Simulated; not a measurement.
# AlInSb2: two normal modes frozen in

Aim: map the energy of AlInSb₂ (P-4m2, No. 115; 4 atoms in the cell) over two coordinates, and find its wells, ridges and stiffness.

Method: DFT PBEsol, scalar-relativistic, plane waves, PAW.

1 further run of the same task is left out (set aside as unsound or not needed).

### Step 1. Starting point

Symmetry: P-4m2, No. 115, tetragonal system. The conventional cell has a = 4.506 Å, b = 4.506 Å, c = 6.349 Å, α = 90.00°, β = 90.00°, γ = 90.00°. Al (site symmetry -4m2) has 4 Sb at 2.70 Å as nearest neighbours. Around In (site symmetry -4m2) lie 4 Sb at 2.82 Å. Sb (site symmetry 2mm) has 2 Al at 2.70 Å and 2 In at 2.82 Å as nearest neighbours.

Structure file:

```
CELL_PARAMETERS angstrom
4.50617 0.00000 0.00000
0.00000 4.50617 0.00000
0.00000 0.00000 6.34882
ATOMIC_POSITIONS crystal
Al 0.00000 0.00000 0.00000
In 0.50000 0.50000 0.50000
Sb 0.00000 0.50000 0.23337
Sb 0.50000 0.00000 0.76663
```

Source of the structure: the Materials Project (structure only).

### Step 2. Quick check of gap, pressure and forces

Input file input.yaml:

```yaml
crystal:
  lattice:
    - [4.50616554, 0.0, 0.0]
    - [0.0, 4.50616554, 0.0]
    - [0.0, 0.0, 6.34882299]
  atoms:
    - { symbol: Al, position: [0.0, 0.0, 0.0] }
    - { symbol: In, position: [0.5, 0.5, 0.5] }
    - { symbol: Sb, position: [0.0, 0.5, 0.23336537] }
    - { symbol: Sb, position: [0.5, 0.0, 0.76663463] }
basis:
  ecutwfc: 420
kpoints:
  mp_grid: { grid: [4, 4, 4] }
hamiltonian:
  xc: pbesol
scf:
  occupations: { method: gaussian, width: 0.1 }
output:
  forces: true
  stress: true
  eigenvalues: true
```

The run is started by

```console
$ dft run input.yaml --threads 1 --pin off --max-ram 2048MiB --backend cpu --events-out ev --progress --plain --runs-dir out
```

Standard output, cut to the lines that bear on the results:

```text
Warning: RAYON_NUM_THREADS=1 ignored (pool sized by the plan → 1); use --threads N
[...]
Pseudopotentials: kind: paw
Pseudopotential: Al, paw, valence charge 3, recommended cutoff 420 eV (normal), Al.paw
Pseudopotential: In, paw, valence charge 13, recommended cutoff 420 eV (normal), In.paw
Pseudopotential: Sb, paw, valence charge 15, recommended cutoff 420 eV (normal), Sb.paw
Functional definition: PBEsol
[...]
Crystal: 4 atoms, lattice volume = 128.916 Å³
Basis set: ecut = 420 eV, 2501 PW (Γ), exchange–correlation on 64×64×90 points (8 copies of the dense FFT grid, shifted against one another)
Bands: 28, of which v1, the nominal top of the filled ones, is band 23 counted from 1 (22 counted from 0)
[...]
SCF converged after 7 iterations
Free energy (F): -18866.389372 eV
[...]
E sigma→0 (E₀):  -18866.389343 eV
Entropy (-TS):   -0.000059 eV (-0.015 meV/atom)
Fermi energy:    6.673143 eV
[...]
--- Forces (eV/Å), atoms counted from 1 ---
  atom   1  Al    -0.00000000     0.00000000     0.00000000
  atom   2  In    -0.00000000     0.00000000     0.00000000
  atom   3  Sb     0.00000000     0.00000000    -0.00965774
  atom   4  Sb     0.00000000     0.00000000     0.00965774
[...]
--- Stress (GPa, compression-positive) ---
       -0.534708       0.000000      -0.000000
        0.000000      -0.534708       0.000000
       -0.000000       0.000000      -1.049043
  P = ⅓ Tr σ = -0.7062 GPa (-7.062 kbar)
--- Band table (eV; the first three rows and the last of 18) ---
[... band rows left out ...]
[...]
```

Wall time 3 s (1 thread of Intel Xeon 6975P-C (Granite Rapids), shared host); peak memory 0.38 GiB.

Read-out: pressure -0.7 GPa, largest force 0.01 eV/Å, gap on this mesh 0.39 eV. The gap decides the next run's mesh: 8×8×6 points and a smearing of 0.02 eV.

### Step 3. The relaxation

input.yaml: that of step 2 with these lines changed.

```diff
@@ -13,3 +13,3 @@
 kpoints:
-  mp_grid: { grid: [4, 4, 4] }
+  mp_grid: { grid: [8, 8, 6] }
 hamiltonian:
@@ -17,3 +17,3 @@
 scf:
-  occupations: { method: gaussian, width: 0.1 }
+  occupations: { method: gaussian, width: 0.02 }
 output:
@@ -22 +22,10 @@
   eigenvalues: true
+  write_density: true
+  write_potential: true
+  elf: true
+  volumetric_format: npy
+relax:
+  adjacent_minimum: "off"
+  f_tol: 0.005
+  max_steps: 80
+  cell: { stress_tol: 0.05 }
```

The run is started by

```console
$ dft run input.yaml --threads 1 --pin off --max-ram 2048MiB --backend cpu --events-out ev --progress --plain --runs-dir out
```

Standard output, cut to the lines that bear on the results:

```text
Warning: RAYON_NUM_THREADS=1 ignored (pool sized by the plan → 1); use --threads N
[...]
[... 5 set-up lines as earlier in the session ...]
[...]
Crystal: 4 atoms, lattice volume = 128.916 Å³
[...]
  cell:  # Å, volume = 126.9208 Å³
    - [4.4775490560888604, 0.0, 2.680009859440519e-32]
    - [0.0, 4.4775490560888604, 0.0]
    - [3.7759172533733943e-32, 0.0, 6.330704768886052]
  atoms:
    - { symbol: Al, position: [1.1379494231654473e-33, 0.0, -1.0542197943230523e-81] }
    - { symbol: In, position: [0.5, 0.5, 0.5] }
    - { symbol: Sb, position: [-1.4264436431228843e-33, 0.5, 0.23349334273386962] }
    - { symbol: Sb, position: [0.5, 0.0, 0.7665066572661304] }
```

Wall time 67 s (1 thread of Intel Xeon 6975P-C (Granite Rapids), shared host); peak memory 0.51 GiB.

Step by step:

```csv
step,energy from step 1 (eV/cell),largest force component (eV/Å),pressure (GPa),volume (Å³)
1,0.0000,0.0124,-0.73,128.92
2,-0.0029,0.0561,0.53,125.60
3,-0.0051,0.0138,-0.01,126.93
4,-0.0051,0.0051,-0.01,126.95
5,-0.0051,0.0000,0.00,126.92
6,-0.0047,0.0001,0.00,126.92
```

Step 1 is the start. Step 6 repeats the geometry before it on a plane-wave basis chosen anew for that cell, so its energy need not be comparable with the rows above.

|  | before | after | change |
| --- | --- | --- | --- |
| a (Å) | 4.506 | 4.478 | -0.6 % |
| b (Å) | 4.506 | 4.478 | -0.6 % |
| c (Å) | 6.349 | 6.331 | -0.3 % |
| volume (Å³/atom) | 32.23 | 31.73 | -1.5 % |
| shortest distance (Å) | 2.697 | 2.683 | -0.5 % |
| space group (0.01 Å) | P-4m2 | P-4m2 | same |

Forces and stress were held to the start's 8 operations: a distortion of lower symmetry was not tested.

Density in a lattice plane of the grid's cell (edges 4.48 and 6.33 Å, at 0.000 of the third edge), which holds Al and Sb.

Ten even steps from '0' (0.01 e/Å³) to '9' (20.47 e/Å³):
```
0000000000000000
0000000000000000
0000000121000000
0000001575100000
0000002696200000
0000000242000000
0000000000000000
0000000000000000
0000000000000000
0000000000000000
0000000000000000
0000000000000000
0000000000000000
0000000000000000
0000000000000000
0000000000000000
0000000000000000
0000000000000000
0000000000000000
0000000000000000
```
Columns run along the first of these edges and rows up along the second, over one cell in 16 and 20 even steps from the bottom left corner. Atoms in the plane (fractional): Al at (0.00, 0.00), Sb at (0.50, 0.77).

ELF in the same plane.

Ten even steps from '0' (0.00) to '9' (0.91):
```
1059987555789950
1499974333479994
4699753101357996
4678631000136876
2466531000135664
1245542000245542
0124543323345421
0013455444554310
0001345555543100
0000123444321000
0000001121100000
0000000000000000
0000000000000000
1110000000000011
2221000000000122
4432100000001234
4443210000012344
1223321111123322
1013554333455310
4216877666778612
```
Columns run along the first of these edges and rows up along the second, over one cell in 16 and 20 even steps from the bottom left corner. Atoms in the plane (fractional): Al at (0.00, 0.00), Sb at (0.50, 0.77).

Both are smooth fields of the valence electrons: close to the nuclei they are not physical.

The highest ELF values outside the cores: 0.91 on the Al–Sb line, 1.0 Å from Al; 0.66 on the Sb–In line, 1.3 Å from Sb.

### Step 4. Reference run

Input file input.yaml:

```yaml
crystal:
  lattice:
    - [4.4775490561, 0.0, 0.0]
    - [0.0, 4.4775490561, 0.0]
    - [0.0, 0.0, 6.3307047689]
  atoms:
    - { symbol: Al, position: [0.0, 0.0, 0.0] }
    - { symbol: In, position: [0.5, 0.5, 0.5] }
    - { symbol: Sb, position: [0.0, 0.5, 0.2334933427] }
    - { symbol: Sb, position: [0.5, 0.0, 0.7665066573] }
basis:
  ecutwfc: 420
kpoints:
  mp_grid: { grid: [8, 8, 6] }
hamiltonian:
  xc: pbesol
scf:
  occupations: { method: gaussian, width: 0.05 }
output:
  forces: true
  stress: true
  eigenvalues: true
  write_density: true
  write_potential: true
  elf: true
  volumetric_format: npy
```

The run is started by

```console
$ dft run input.yaml --threads 1 --pin off --max-ram 2048MiB --backend cpu --events-out ev --progress --plain --runs-dir out
```

Standard output, cut to the lines that bear on the results:

```text
Warning: RAYON_NUM_THREADS=1 ignored (pool sized by the plan → 1); use --threads N
[...]
[... 5 set-up lines as earlier in the session ...]
[...]
Crystal: 4 atoms, lattice volume = 126.921 Å³
[...]
  atom   1  Al    -0.00000000     0.00000000     0.00000000
  atom   2  In    -0.00000000     0.00000000     0.00000000
  atom   3  Sb     0.00000000     0.00000000    -0.00005895
  atom   4  Sb     0.00000000     0.00000000     0.00005895
[...]
--- Stress (GPa, compression-positive) ---
       -0.000310       0.000000      -0.000000
        0.000000      -0.000310       0.000000
       -0.000000       0.000000       0.000888
  P = ⅓ Tr σ = 0.0001 GPa (0.001 kbar)
--- Band table (eV; the first three rows and the last of 60) ---
[... band rows left out ...]
[...]
```

It took 12 s on 1 thread of Intel Xeon 6975P-C (Granite Rapids), shared host; peak memory 0.47 GiB.

Density in a lattice plane of the grid's cell (edges 4.48 and 6.33 Å, at 0.000 of the third edge), which holds Al and Sb.

Values in e/Å³, 12 rows by 8 columns:
```
 0.10  0.23  0.35  0.48  0.65  0.48  0.35  0.23
 0.16  0.23  0.45  2.03  8.10  2.03  0.45  0.23
 0.08  0.13  0.41  4.20 20.47  4.20  0.41  0.13
 0.03  0.06  0.22  1.01  2.92  1.01  0.22  0.06
 0.02  0.03  0.09  0.24  0.35  0.24  0.09  0.03
 0.01  0.02  0.04  0.07  0.10  0.07  0.04  0.02
 0.02  0.02  0.02  0.03  0.03  0.03  0.02  0.02
 0.03  0.03  0.02  0.02  0.01  0.02  0.02  0.03
 0.08  0.06  0.03  0.01  0.01  0.01  0.03  0.06
 0.16  0.12  0.06  0.02  0.02  0.02  0.06  0.12
 0.10  0.14  0.11  0.06  0.04  0.06  0.11  0.14
 0.06  0.12  0.20  0.16  0.15  0.16  0.20  0.12
```
Columns run along the first of these edges and rows up along the second, over one cell in 8 and 12 even steps from the bottom left corner. Atoms in the plane (fractional): Al at (0.00, 0.00), Sb at (0.50, 0.77).

ELF in the same plane.

Values, 12 rows by 8 columns:
```
0.08 0.74 0.87 0.51 0.37 0.51 0.87 0.74
0.48 0.80 0.66 0.23 0.03 0.23 0.66 0.80
0.26 0.55 0.47 0.11 0.00 0.11 0.47 0.55
0.07 0.28 0.48 0.33 0.17 0.33 0.48 0.28
0.02 0.09 0.39 0.50 0.46 0.50 0.39 0.09
0.01 0.02 0.12 0.32 0.42 0.32 0.12 0.02
0.02 0.02 0.03 0.06 0.10 0.06 0.03 0.02
0.07 0.05 0.03 0.02 0.02 0.02 0.03 0.05
0.26 0.19 0.07 0.02 0.01 0.02 0.07 0.19
0.48 0.39 0.19 0.05 0.03 0.05 0.19 0.39
0.08 0.19 0.35 0.24 0.19 0.24 0.35 0.19
0.40 0.12 0.74 0.64 0.55 0.64 0.74 0.12
```
Columns run along the first of these edges and rows up along the second, over one cell in 8 and 12 even steps from the bottom left corner. Atoms in the plane (fractional): Al at (0.00, 0.00), Sb at (0.50, 0.77).

Both are smooth fields of the valence electrons: close to the nuclei they are not physical.

The highest ELF values outside the cores: 0.91 on the Al–Sb line, 1.0 Å from Al; 0.66 on the Sb–In line, 1.3 Å from Sb.

### Step 5. A further run, with the input changed

input.yaml: that of step 4 with these lines changed.

```diff
@@ -13,3 +13,3 @@
 kpoints:
-  mp_grid: { grid: [8, 8, 6] }
+  mp_grid: { grid: [8, 8, 6], shift: [0.5, 0.5, 0.5] }
 hamiltonian:
@@ -18,9 +18,7 @@
   occupations: { method: gaussian, width: 0.05 }
+  convergence: { dr2_threshold: 0.0001 }
+  mixing: { algorithm: msr1, beta: 0.9 }
 output:
   forces: true
+  eigenvalues: true
   stress: true
-  eigenvalues: true
-  write_density: true
-  write_potential: true
-  elf: true
-  volumetric_format: npy
```

The run is started by

```console
$ dft run input.yaml --threads 1 --pin off --max-ram 2048MiB --backend cpu --events-out ev --progress --plain --runs-dir out
```

Standard output, cut to the lines that bear on the results:

```text
Warning: scf.convergence.dr2_threshold = 1e-4 eV is looser than this run's default, which is 1e-7 eV or tighter. The error in the forces grows as the threshold's square root, so leave the key out unless less accurate forces are enough
Warning: output.stress: scf.convergence.dr2_threshold = 1e-4 eV is looser than the 4e-10 eV advised for a printed stress (1e-10 eV for each atom of the cell: 4). What an SCF threshold leaves in a stress goes as its square root, and in the free energy as the threshold itself, and one [...]
Warning: RAYON_NUM_THREADS=1 ignored (pool sized by the plan → 1); use --threads N
[...]
[... 1 set-up line as earlier in the session ...]
[...]
SCF converged after 6 iterations
Free energy (F): -18866.496462 eV
[...]
E sigma→0 (E₀):  -18866.496462 eV
Fermi energy:    7.084280 eV
[...]
--- Forces (eV/Å), atoms counted from 1 ---
  atom   1  Al    -0.00000000     0.00000000     0.00000000
  atom   2  In    -0.00000000     0.00000000     0.00000000
  atom   3  Sb     0.00000000     0.00000000    -0.00145425
  atom   4  Sb     0.00000000     0.00000000     0.00145425
[...]
--- Stress (GPa, compression-positive) ---
       -0.008662       0.000000      -0.000000
        0.000000      -0.008662       0.000000
       -0.000000       0.000000       0.056452
  P = ⅓ Tr σ = 0.0130 GPa (0.130 kbar)
--- Band table (eV; the first three rows and the last of 30) ---
[... band rows left out ...]
[...]
```

It took 5.2 s on 1 thread of Intel Xeon 6975P-C (Granite Rapids), shared host; peak memory 0.4 GiB.

### Step 6. Can this result be trusted?

This run ends as converged, with warnings (force scf threshold loose, stress scf threshold loose). Its log warns: «scf.convergence.dr2_threshold = 1e-4 eV is looser than this run's default, which is 1e-7 eV or tighter. The error in the forces grows as the threshold's square root ...»

The threshold asked is loose, but the program put off the close and ended at dr2 = 5.9e-8, so little accuracy was lost here.

To undo it: delete scf.convergence.dr2_threshold (the default then holds).

```tsv
run	ending	energy change	pressure (GPa)	gap (eV)	force (eV/Å)	cycles	time
step 4	converged	0	0.0	0.49	0.00	7	12 s
altered	converged	-1.4 meV/atom	0.0	1.18	0.00	6	5.2 s
```

Changing the k-point mesh, convergence setting and mixing moves the energy by -1.4 meV/atom, and the gap on the mesh goes from 0.49 to 1.18 eV. The energy is not variational in the mesh, so the sign tells nothing. Of the settings changed, the mesh is the one that moves energies this far. A gap read on a mesh depends on which points the mesh holds, and a coarse mesh shifts the density too.

### Step 7. Normal modes

input.yaml: that of step 4 with these lines changed.

```diff
@@ -19,8 +19,8 @@
 output:
-  forces: true
-  stress: true
   eigenvalues: true
-  write_density: true
-  write_potential: true
-  elf: true
-  volumetric_format: npy
+phonons:
+  method: fd
+  supercell: [1, 1, 1]
+  amplitude: 0.02
+  eigenvectors: true
+  dielectric: false
```

The run is started by

```console
$ dft run input.yaml --threads 1 --pin off --max-ram 2048MiB --backend cpu --events-out ev --progress --plain --runs-dir out
```

Standard output, cut to the lines that bear on the results:

```text
Warning: RAYON_NUM_THREADS=1 ignored (pool sized by the plan → 1); use --threads N
[...]
[... 5 set-up lines as earlier in the session ...]
[...]
Crystal: 4 atoms, lattice volume = 126.921 Å³
[...]
  ASR residual: 2.407e-3 → 0.000e0 eV/Å²; symmetrization residual: 1.243e-3 eV/Å²
  largest component of a force at the reference: 6.2e-5 eV/Å
  ASR residual per site (eV/Å²): 1.37e-3 2.41e-3 1.05e-3 1.05e-3
  Γ frequencies (cm⁻¹): 0.00 0.00 0.00 47.38 47.38 144.40 171.33 174.58 174.58 293.36 293.36 307.00
  density of states and harmonic sums: on the 14×14×10 q-mesh, interpolated from the force constants of a 1×1×1 supercell (no non-analytic term)
  largest difference from the sums on the solved wave vectors: F 5.33e-1 eV, S 7.92e-4 and C_V 2.58e-4 eV/K
[...]
```

It took 1.8 min on 1 thread of Intel Xeon 6975P-C (Granite Rapids), shared host; peak memory 0.85 GiB.

The modes, lowest first (cm⁻¹, without the LO–TO term): 1: 0, 2: 0, 3: 0, 4: 47, 5: 47, 6: 144, 7: 171, 8: 175, 9: 175, 10: 293, 11: 293, 12: 307. Three modes near zero are the rigid translations.

### Step 8. The grid

The energy is mapped over two normal modes frozen in (zone-centre modes of the cell shown).

- amplitude of mode 4 (47 cm⁻¹), largest displacement: 7 values from −0.39 to 0.39 Å
- amplitude of mode 5 (47 cm⁻¹), largest displacement: 7 values from −0.39 to 0.39 Å

Nothing else is relaxed (the cell and all other modes fixed). Energies count from the relaxed high-symmetry cell. Points are written as (first, second).

Displacement patterns for an amplitude of 1 (Å):

```tsv
atom	x1	y1	z1	x2	y2	z2
Al1	1.000	0.000	0.000	0.000	1.000	0.000
In2	-0.693	0.000	0.000	0.000	-0.693	0.000
Sb3	-0.552	0.000	0.000	0.000	0.984	0.000
Sb4	0.984	0.000	0.000	0.000	-0.552	0.000
```

Below, 8 of the grid's runs; all are launched alike.

### Step 9. Grid point (−0.13 Å, −0.13 Å)

Input file input.yaml:

```yaml
crystal:
  lattice:
    - [4.4775490561, 0.0, 0.0]
    - [0.0, 4.4775490561, 0.0]
    - [0.0, 0.0, 6.3307047689]
  atoms:
    - { symbol: Al, position: [-0.029100742, -0.029100742, 0.0] }
    - { symbol: In, position: [0.5201762698, 0.5201762698, 0.5] }
    - { symbol: Sb, position: [0.0160621267, 0.4713605396, 0.2334933427] }
    - { symbol: Sb, position: [0.4713605396, 0.0160621267, 0.7665066573] }
basis:
  ecutwfc: 420
kpoints:
  mp_grid: { grid: [8, 8, 6] }
hamiltonian:
  xc: pbesol
scf:
  occupations: { method: gaussian, width: 0.05 }
output:
  forces: true
  stress: true
  eigenvalues: true
```

The run is started by

```console
$ dft run input.yaml --threads 1 --pin off --max-ram 2048MiB --backend cpu --events-out ev --progress --plain --runs-dir out
```

Standard output, cut to the lines that bear on the results:

```text
Warning: RAYON_NUM_THREADS=1 ignored (pool sized by the plan → 1); use --threads N
[...]
[... 5 set-up lines as earlier in the session ...]
[...]
Crystal: 4 atoms, lattice volume = 126.921 Å³
[...]
  atom   1  Al     0.03076731     0.03076731     0.00000000
  atom   2  In    -0.08375194    -0.08375194     0.00000000
  atom   3  Sb    -0.07859221     0.13157649    -0.00588705
  atom   4  Sb     0.13157649    -0.07859221     0.00588705
[...]
--- Stress (GPa, compression-positive) ---
       -0.281596       0.052057      -0.157409
        0.052057      -0.281596       0.157409
       -0.157409       0.157409      -0.241426
  P = ⅓ Tr σ = -0.2682 GPa (-2.682 kbar)
--- Band table (eV; the first three rows and the last of 114) ---
[... band rows left out ...]
[...]
```

Run time: 22 s. Hardware: 1 thread of Intel Xeon 6975P-C (Granite Rapids), shared host; peak memory 0.59 GiB.

On the map this point reads 34 meV.

### Step 10. Grid point (−0.39 Å, −0.13 Å)

Input file input.yaml:

```yaml
crystal:
  lattice:
    - [4.4775490561, 0.0, 0.0]
    - [0.0, 4.4775490561, 0.0]
    - [0.0, 0.0, 6.3307047689]
  atoms:
    - { symbol: Al, position: [-0.0873245597, -0.029100742, 0.0] }
    - { symbol: In, position: [0.5605442939, 0.5201762698, 0.5] }
    - { symbol: Sb, position: [0.0481987071, 0.4713605396, 0.2334933427] }
    - { symbol: Sb, position: [0.4140596391, 0.0160621267, 0.7665066573] }
basis:
  ecutwfc: 420
kpoints:
  mp_grid: { grid: [8, 8, 6] }
hamiltonian:
  xc: pbesol
scf:
  occupations: { method: gaussian, width: 0.05 }
output:
  forces: true
  stress: true
  eigenvalues: true
```

The run is started by

```console
$ dft run input.yaml --threads 1 --pin off --max-ram 2048MiB --backend cpu --events-out ev --progress --plain --runs-dir out
```

Standard output, cut to the lines that bear on the results:

```text
[...]
SCF converged after 7 iterations
Free energy (F): -18866.287671 eV
[...]
E sigma→0 (E₀):  -18866.287671 eV
Entropy (-TS):   -0.000000 eV (-0.000 meV/atom)
Fermi energy:    6.965274 eV
[...]
--- Forces (eV/Å), atoms counted from 1 ---
  atom   1  Al     0.17847194     0.01089660     0.30897817
  atom   2  In    -0.36022725    -0.03059063     0.42637729
  atom   3  Sb    -0.34322088     0.09352625    -0.39810350
  atom   4  Sb     0.52497410    -0.07383242    -0.33725093
[...]
--- Stress (GPa, compression-positive) ---
       -0.684149       0.176427      -0.523873
        0.176427      -1.878137       0.095382
       -0.523872       0.095382      -0.986957
  P = ⅓ Tr σ = -1.1831 GPa (-11.831 kbar)
--- Band table (eV; the first three rows and the last of 196) ---
[... band rows left out ...]
[...]
```

Wall time 29 s (1 thread of Intel Xeon 6975P-C (Granite Rapids), shared host); peak memory 0.77 GiB.

That is 203 meV from the zero.

### Step 11. Grid point (−0.39 Å, −0.39 Å)

Input file input.yaml:

```yaml
crystal:
  lattice:
    - [4.4775490561, 0.0, 0.0]
    - [0.0, 4.4775490561, 0.0]
    - [0.0, 0.0, 6.3307047689]
  atoms:
    - { symbol: Al, position: [-0.0873245597, -0.0873245597, 0.0] }
    - { symbol: In, position: [0.5605442939, 0.5605442939, 0.5] }
    - { symbol: Sb, position: [0.0481987071, 0.4140596391, 0.2334933427] }
    - { symbol: Sb, position: [0.4140596391, 0.0481987071, 0.7665066573] }
basis:
  ecutwfc: 420
kpoints:
  mp_grid: { grid: [8, 8, 6] }
hamiltonian:
  xc: pbesol
scf:
  occupations: { method: gaussian, width: 0.05 }
output:
  forces: true
  stress: true
  eigenvalues: true
```

The run is started by

```console
$ dft run input.yaml --threads 1 --pin off --max-ram 2048MiB --backend cpu --events-out ev --progress --plain --runs-dir out
```

Standard output, cut to the lines that bear on the results:

```text
[...]
SCF converged after 7 iterations
Free energy (F): -18866.165009 eV
[...]
E sigma→0 (E₀):  -18866.165002 eV
Entropy (-TS):   -0.000014 eV (-0.003 meV/atom)
Fermi energy:    6.930928 eV
[...]
--- Forces (eV/Å), atoms counted from 1 ---
  atom   1  Al     0.13170638     0.13170638     0.00000000
  atom   2  In    -0.21589446    -0.21589446     0.00000000
  atom   3  Sb    -0.33675963     0.42094944    -0.05940269
  atom   4  Sb     0.42094944    -0.33675963     0.05940269
[...]
--- Stress (GPa, compression-positive) ---
       -2.211948       0.558310      -0.361350
        0.558310      -2.211948       0.361350
       -0.361350       0.361350      -1.842208
  P = ⅓ Tr σ = -2.0887 GPa (-20.887 kbar)
--- Band table (eV; the first three rows and the last of 114) ---
[... band rows left out ...]
[...]
```

It took 16 s on 1 thread of Intel Xeon 6975P-C (Granite Rapids), shared host; peak memory 0.59 GiB.

That is 326 meV from the zero.

(Continued in part 2 of 2.)
